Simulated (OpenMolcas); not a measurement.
# A workflow on CH7FSi2 (SMILES F[SiH2]C[SiH3]), part 3 of 3

OpenMolcas 26.06.

### 6 An energy scan at MC-PDFT[tPBE](2,2)/ANO-RCC-VDZP (DKH2, RICD fitting) (run 5)

step5.inp

```
>>> COPY $CurrDir/step2.RasOrb $Project.RasOrb
>>> ForEach K in (1, 2, 3, 4, 5, 6, 7, 8, 9)
&GATEWAY
COORD
$CurrDir/point$K.xyz
BASIS
ANO-RCC-VDZP
GROUP
NoSym
RICD
&SEWARD
&RASSCF
FILEORB
$Project.RasOrb
SPIN
1
NACTEL
2 0 0
INACTIVE
24
RAS2
2
ORBLISTING
Nothing
&MCPDFT
KSDFT
T:PBE
>>> EndDo
```

On the command line:

```sh
export MOLCAS_MEM=1860
pymolcas step5.inp > step5.log
```

Output:

```text
--- Start Module: gateway ---

                                              &GATEWAY

                       available to each process: 1.9 GB of memory, 1 thread

++    Symmetry information:
      ---------------------

                    Character Table for C1

                             E
                    a        1  x, y, xy, Rz, z, xz, Ry, yz, Rx, I
--

++    Basis set information:
      ----------------------

      Basis set label: F.ANO-RCC...3S2P1D.

      Electronic valence basis set:
      ------------------
      Associated Effective Charge   9.000000 au
      Associated Actual Charge      9.000000 au
      Nuclear Model: Point charge

      Shell  nPrim  nBasis  Cartesian Spherical Contaminant
         s      14       3        X
         p       9       2        X
         d       4       1                 X

      Basis set label: SI.ANO-RCC...4S3P1D.

      Electronic valence basis set:
      ------------------
      Associated Effective Charge  14.000000 au
      Associated Actual Charge     14.000000 au
      Nuclear Model: Point charge

      Shell  nPrim  nBasis  Cartesian Spherical Contaminant
         s      17       4        X
         p      12       3        X
         d       5       1                 X

      Basis set label: C.ANO-RCC...3S2P1D.

      Electronic valence basis set:
      ------------------
      Associated Effective Charge   6.000000 au
      Associated Actual Charge      6.000000 au
      Nuclear Model: Point charge

      Shell  nPrim  nBasis  Cartesian Spherical Contaminant
         s      14       3        X
         p       9       2        X
         d       4       1                 X

      Basis set label: SI.ANO-RCC...4S3P1D.

      Electronic valence basis set:
      ------------------
      Associated Effective Charge  14.000000 au
      Associated Actual Charge     14.000000 au
      Nuclear Model: Point charge

      Shell  nPrim  nBasis  Cartesian Spherical Contaminant
         s      17       4        X
         p      12       3        X
         d       5       1                 X

      Basis set label: H.ANO-RCC...2S1P.

      Electronic valence basis set:
      ------------------
      Associated Effective Charge   1.000000 au
      Associated Actual Charge      1.000000 au
      Nuclear Model: Point charge

      Shell  nPrim  nBasis  Cartesian Spherical Contaminant
         s       8       2        X
         p       4       1        X
--

++    Molecular structure info:
      -------------------------

                    ************************************************
                    **** Cartesian Coordinates / bohr, angstrom ****
                    ************************************************

     Center  Label                x              y              z                     x              y              z
        1      F1              -2.872316       3.135897       0.403923             -1.519964       1.659445       0.213747
        2      SI2              0.075468       2.816533       1.032068              0.039936       1.490445       0.546147
        3      C3               0.866130      -0.593100       1.166428              0.458336      -0.313855       0.617247
[... 7 lines of this table left out ...]
       11      H11              0.948144      -5.090837      -1.512637              0.501736      -2.693955      -0.800453

                    ***************************************
                    *    InterNuclear Distances / bohr    *
                    ***************************************

               1 F1            2 SI2           3 C3            4 SI4           5 H5            6 H6
    1 F1       0.000000
    2 SI2      3.030840        0.000000
    3 C3       5.335054        3.502684        0.000000
    4 SI4      6.607746        5.956114        3.547489        0.000000
[... 6 lines of this table left out ...]
   11 H11      9.270828        8.352460        5.235815        2.810457        9.213485       10.468690

               7 H7            8 H8            9 H9           10 H10          11 H11
    7 H7       0.000000
    8 H8       3.164138        0.000000
    9 H9       6.740315        5.664677        0.000000
   10 H10      5.698974        6.924760        4.568094        0.000000
   11 H11      5.517530        5.771855        4.564492        4.562641        0.000000

                    *******************************************
                    *    InterNuclear Distances / angstrom    *
                    *******************************************

               1 F1            2 SI2           3 C3            4 SI4           5 H5            6 H6
    1 F1       0.000000
    2 SI2      1.603851        0.000000
    3 C3       2.823189        1.853540        0.000000
    4 SI4      3.496669        3.151840        1.877250        0.000000
[... 6 lines of this table left out ...]
   11 H11      4.905911        4.419931        2.770674        1.487230        4.875566        5.539792

               7 H7            8 H8            9 H9           10 H10          11 H11
    7 H7       0.000000
    8 H8       1.674390        0.000000
    9 H9       3.566821        2.997618        0.000000
   10 H10      3.015767        3.664425        2.417331        0.000000
   11 H11      2.919751        3.054334        2.415425        2.414445        0.000000

[... 153 lines left out ...]
      Convergence after 12 iterations
[... 12 lines left out ...]
      conf/sym  11     Coeff  Weight
[... 14 lines left out ...]
      RASSCF energy for state  1                   -720.70149170
[... 42 lines left out ...]
      Dipole Moment (debye):
[... 120 lines left out ...]
      Wave function energy weight                0.00
[... 282 lines left out ...]
      Nuclear repulsion energy =  223.32474410
[... 89 lines left out ...]
      printout of CI-coefficients larger than  0.05 for root  1
[... 9 lines left out ...]
      *                                                    Final results                                                     *
[... 19 lines left out ...]
::    RASSCF root number  1 Total energy:   -720.71239342
[... 94 lines left out ...]
      Spin density orbitals for root   1 are written to the SPDORB.1 file
[... 117 lines left out ...]
      Total MCPDFT energy for state   1                                  -722.09994169
[... 299 lines left out ...]
      Convergence after 10 iterations
[... 12 lines left out ...]
      conf/sym  11     Coeff  Weight
[... 14 lines left out ...]
      RASSCF energy for state  1                   -720.70821542
[... 42 lines left out ...]
      Dipole Moment (debye):
[... 120 lines left out ...]
      Wave function energy weight                0.00
[... 282 lines left out ...]
      Nuclear repulsion energy =  222.14793291
[... 89 lines left out ...]
      printout of CI-coefficients larger than  0.05 for root  1
[... 9 lines left out ...]
      *                                                    Final results                                                     *
[... 19 lines left out ...]
::    RASSCF root number  1 Total energy:   -720.68898725
[... 94 lines left out ...]
      Spin density orbitals for root   1 are written to the SPDORB.1 file
[... 117 lines left out ...]
      Total MCPDFT energy for state   1                                  -722.07399380
[... 298 lines left out ...]
      Convergence after 10 iterations
[... 12 lines left out ...]
      conf/sym  11     Coeff  Weight
[... 14 lines left out ...]
      RASSCF energy for state  1                   -720.65615117
[... 42 lines left out ...]
      Dipole Moment (debye):
[... 120 lines left out ...]
      Wave function energy weight                0.00
[... 282 lines left out ...]
      Nuclear repulsion energy =  220.58503186
[... 89 lines left out ...]
      printout of CI-coefficients larger than  0.05 for root  1
[... 9 lines left out ...]
      *                                                    Final results                                                     *
[... 19 lines left out ...]
::    RASSCF root number  1 Total energy:   -720.61888794
[... 94 lines left out ...]
      Spin density orbitals for root   1 are written to the SPDORB.1 file
[... 117 lines left out ...]
      Total MCPDFT energy for state   1                                  -721.99660984
[... 299 lines left out ...]
      Convergence after 10 iterations
[... 12 lines left out ...]
      conf/sym  11     Coeff  Weight
[... 14 lines left out ...]
      RASSCF energy for state  1                   -720.58701094
[... 42 lines left out ...]
      Dipole Moment (debye):
[... 120 lines left out ...]
      Wave function energy weight                0.00
[... 282 lines left out ...]
      Nuclear repulsion energy =  218.92256323
[... 89 lines left out ...]
      printout of CI-coefficients larger than  0.05 for root  1
[... 9 lines left out ...]
      *                                                    Final results                                                     *
[... 19 lines left out ...]
::    RASSCF root number  1 Total energy:   -720.56498093
[... 94 lines left out ...]
      Spin density orbitals for root   1 are written to the SPDORB.1 file
[... 117 lines left out ...]
      Total MCPDFT energy for state   1                                  -721.93071876
[... 298 lines left out ...]
      Convergence after  9 iterations
[... 12 lines left out ...]
      conf/sym  11     Coeff  Weight
[... 14 lines left out ...]
      RASSCF energy for state  1                   -720.55535205
[... 42 lines left out ...]
      Dipole Moment (debye):
[... 26 lines left out ...]
      Total       -0.5532   1.0730  -0.5774   0.6263  -0.1521  -0.1481  -0.0021   0.1209  -0.1235  -0.1345

                   H11
      Nuclear      1.0000
      Electronic  -1.1293

      Total       -0.1293
--

      Natural Bond Order analysis for root number:  1

++    Natural Bond Order analysis
      ---------------------------
      Based on LoProp computed density
      -------------------------------------------------------------------------------------
      Atom A       Atom B       Bond Order
      -------------------------------------------------------------------------------------
      NBO located      1.000 non-bonded electrons on atom F1
      NBO located      0.998 non-bonded electrons on atom F1
      NBO located      0.988 non-bonded electrons on atom F1
      NBO located      0.998 non-bonded electrons on atom SI2
      NBO located      0.999 non-bonded electrons on atom SI2
      NBO located      1.000 non-bonded electrons on atom SI2
      NBO located      1.000 non-bonded electrons on atom SI2
      NBO located      1.000 non-bonded electrons on atom SI2
      NBO located      0.999 non-bonded electrons on atom C3
      NBO located      1.004 non-bonded electrons on atom SI4
      NBO located      0.999 non-bonded electrons on atom SI4
      NBO located      1.000 non-bonded electrons on atom SI4
      NBO located      1.000 non-bonded electrons on atom SI4
      NBO located      1.000 non-bonded electrons on atom SI4
      The remaining   14.398 electrons are to be considered as diffuse
--

--

      Average orbitals are written to the RASORB file
      Natural orbitals for root   1 are written to the RASORB.1 file
      Spin density orbitals for root   1 are written to the SPDORB.1 file

--- Stop Module: rasscf /rc=_RC_ALL_IS_WELL_ ---
--- Module rasscf spent 3 seconds ---

--- Start Module: mcpdft ---

                                              &MCPDFT

                       available to each process: 1.9 GB of memory, 1 thread

 ###############################################################################
 ###    WARNING: Deprecation warning: KSDF should be replaced                ###
 ###    with FUNC keyword                                                    ###
 ###############################################################################

++    Wave function specifications:
      -----------------------------

      Number of closed shell electrons          48
      Number of electrons in active shells       2
      Max number of holes in RAS1 space          0
      Max nr of electrons in RAS3 space          0
      Number of inactive orbitals               24
      Number of active orbitals                  2
      Number of secondary orbitals              73
      Spin quantum number                      0.0
      State symmetry                             1
      Number of CSFs                             3
      Number of RASSCF root(s) available         1
--

++    Orbital specifications:
      -----------------------

      Symmetry species                           1
                                                 a
      Frozen orbitals                            0
      Inactive orbitals                         24
      Active orbitals                            2
      RAS1 orbitals                              0
      RAS2 orbitals                              2
      RAS3 orbitals                              0
      Secondary orbitals                        73
      Deleted orbitals                           0
      Number of basis functions                 99
--

++    MCPDFT specifications:
      ----------------------

      Cholesky decomposition                     On
      Type of calculation                        MC-PDFT
      On-Top Functional                          T:PBE
      Exchange scaling factor                    1.00
      Correlation scaling factor                 1.00
      Wave function energy weight                0.00
--

      Numerical integration parameters
      --------------------------------
      Radial quadrature type:                         MHL
      Size of radial grid:                            75
      Lebedev angular grid:                           29
      Angular grid pruned with the crowding factor:  3.00E+00
                                 and fading factor:  6.00E+00
      Screening threshold for integral computation:   1.00E-11
      Radial quadrature accuracy:                     1.00E-25
      Maximum batch size:                             128
      AO values are stored on disk

++    DFT functional specifications:
      ------------------------------
      Using Libxc version: 6.2.2
      Please cite the following reference:
      S. Lehtola, C. Steigemann, M. J.T. Oliveira, and M. A.L. Marques.,  SoftwareX 7, 1–5 (2018) doi:10.1016/j.softx.2017.11.002

      * Perdew, Burke & Ernzerhof
        - J. P. Perdew, K. Burke, and M. Ernzerhof.,  Phys. Rev. Lett. 77, 3865 (1996) doi:10.1103/PhysRevLett.77.3865
        - J. P. Perdew, K. Burke, and M. Ernzerhof.,  Phys. Rev. Lett. 78, 1396 (1997) doi:10.1103/PhysRevLett.78.1396
      * Perdew, Burke & Ernzerhof
        - J. P. Perdew, K. Burke, and M. Ernzerhof.,  Phys. Rev. Lett. 77, 3865 (1996) doi:10.1103/PhysRevLett.77.3865
        - J. P. Perdew, K. Burke, and M. Ernzerhof.,  Phys. Rev. Lett. 78, 1396 (1997) doi:10.1103/PhysRevLett.78.1396
--
   File JOBOLD not found -- use JOBIPH.
      The MO-coefficients are taken from the file:
      JOBIPH
 Reference MC-SCF energies taken from JOBIPH

++    MC-PDFT RESULTS, STATE 0001
      ---------------------------

      MCSCF reference energy                                             -720.55535205

      Integrated total density:                                                 50.000
      Integrated alpha density before functional transformation:                25.000
      Integrated  beta density before functional transformation:                25.000
      Integrated alpha density  after functional transformation:                25.959
      Integrated  beta density  after functional transformation:                24.041
      Integrated alpha tau     before functional transformation:                 0.000
      Integrated  beta tau     before functional transformation:                 0.000
      Integrated alpha tau      after functional transformation:                 0.000
      Integrated  beta tau      after functional transformation:                 0.000
      NOTE:
      Densities after transformation are intermediate quantities
      and should not be interpreted as real spin densities

      Exchange energy scaling factor                                          1.000000
      Correlation energy scaling factor                                       1.000000

      Integrated alpha exchange energy                                      -29.553108
      Integrated beta  exchange energy                                      -28.813785
      Integrated  correlation   energy                                       -1.711082

      Nuclear Repulsion energy                                            217.92163513
      CASSCF contribution energy                                         -661.84034752
      On-top energy                                                       -60.07797599

      Total MCPDFT energy for state   1                                  -721.91832351
--

::    MCPDFT root number  1 Total energy:   -721.91832351

--- Stop Module: mcpdft /rc=_RC_ALL_IS_WELL_ ---
--- Module mcpdft spent 2 seconds ---

>>> END FOREACH

.##################.
.# Happy landing! #.
.##################.

    Timing: Wall=82.95 User=76.67 System=5.29
```

Wall time 83 s (1 thread of Arm Neoverse V2, shared host); peak memory 0.086 GiB.

The scan, from its lowest point:

```
H7–C3 (Å)  energy (kJ/mol)
    0.987             26.2
    1.097              0.0
    1.207             13.4
    1.371             68.1
    1.591            161.7
    1.865            271.3
    2.194            370.6
    2.633            444.3
    3.291            476.8
```

### 7 Summary of results

The summary covers parts 1 to 3.

```
                                                         quantity          value
                               run 1, HF/ANO-RCC-MB: total energy  -720.36616 Eh
                              run 1, HF/ANO-RCC-MB: dipole moment         2.32 D
                                run 1, HF/ANO-RCC-MB: HOMO energy      -12.93 eV
                                run 1, HF/ANO-RCC-MB: LUMO energy        6.18 eV
                              run 1, HF/ANO-RCC-MB: HOMO–LUMO gap       19.12 eV
                    run 2, CASSCF(2,2)/ANO-RCC-VDZP: total energy  -720.71239 Eh
  run 2, CASSCF(2,2)/ANO-RCC-VDZP: dipole moment (CASSCF density)         2.20 D
       run 3, CASPT2(2,2)/ANO-RCC-VDZP: lowest energy of the scan  -721.24441 Eh
    run 4, SC-NEVPT2(2,2)/ANO-RCC-VDZP: lowest energy of the scan  -721.24125 Eh
run 5, MC-PDFT[tPBE](2,2)/ANO-RCC-VDZP: lowest energy of the scan  -722.09994 Eh
```

In words: Mulliken charges (run 2, CASSCF(2,2)/ANO-RCC-VDZP) run from -0.51 on F1 to +0.94 on Si2.
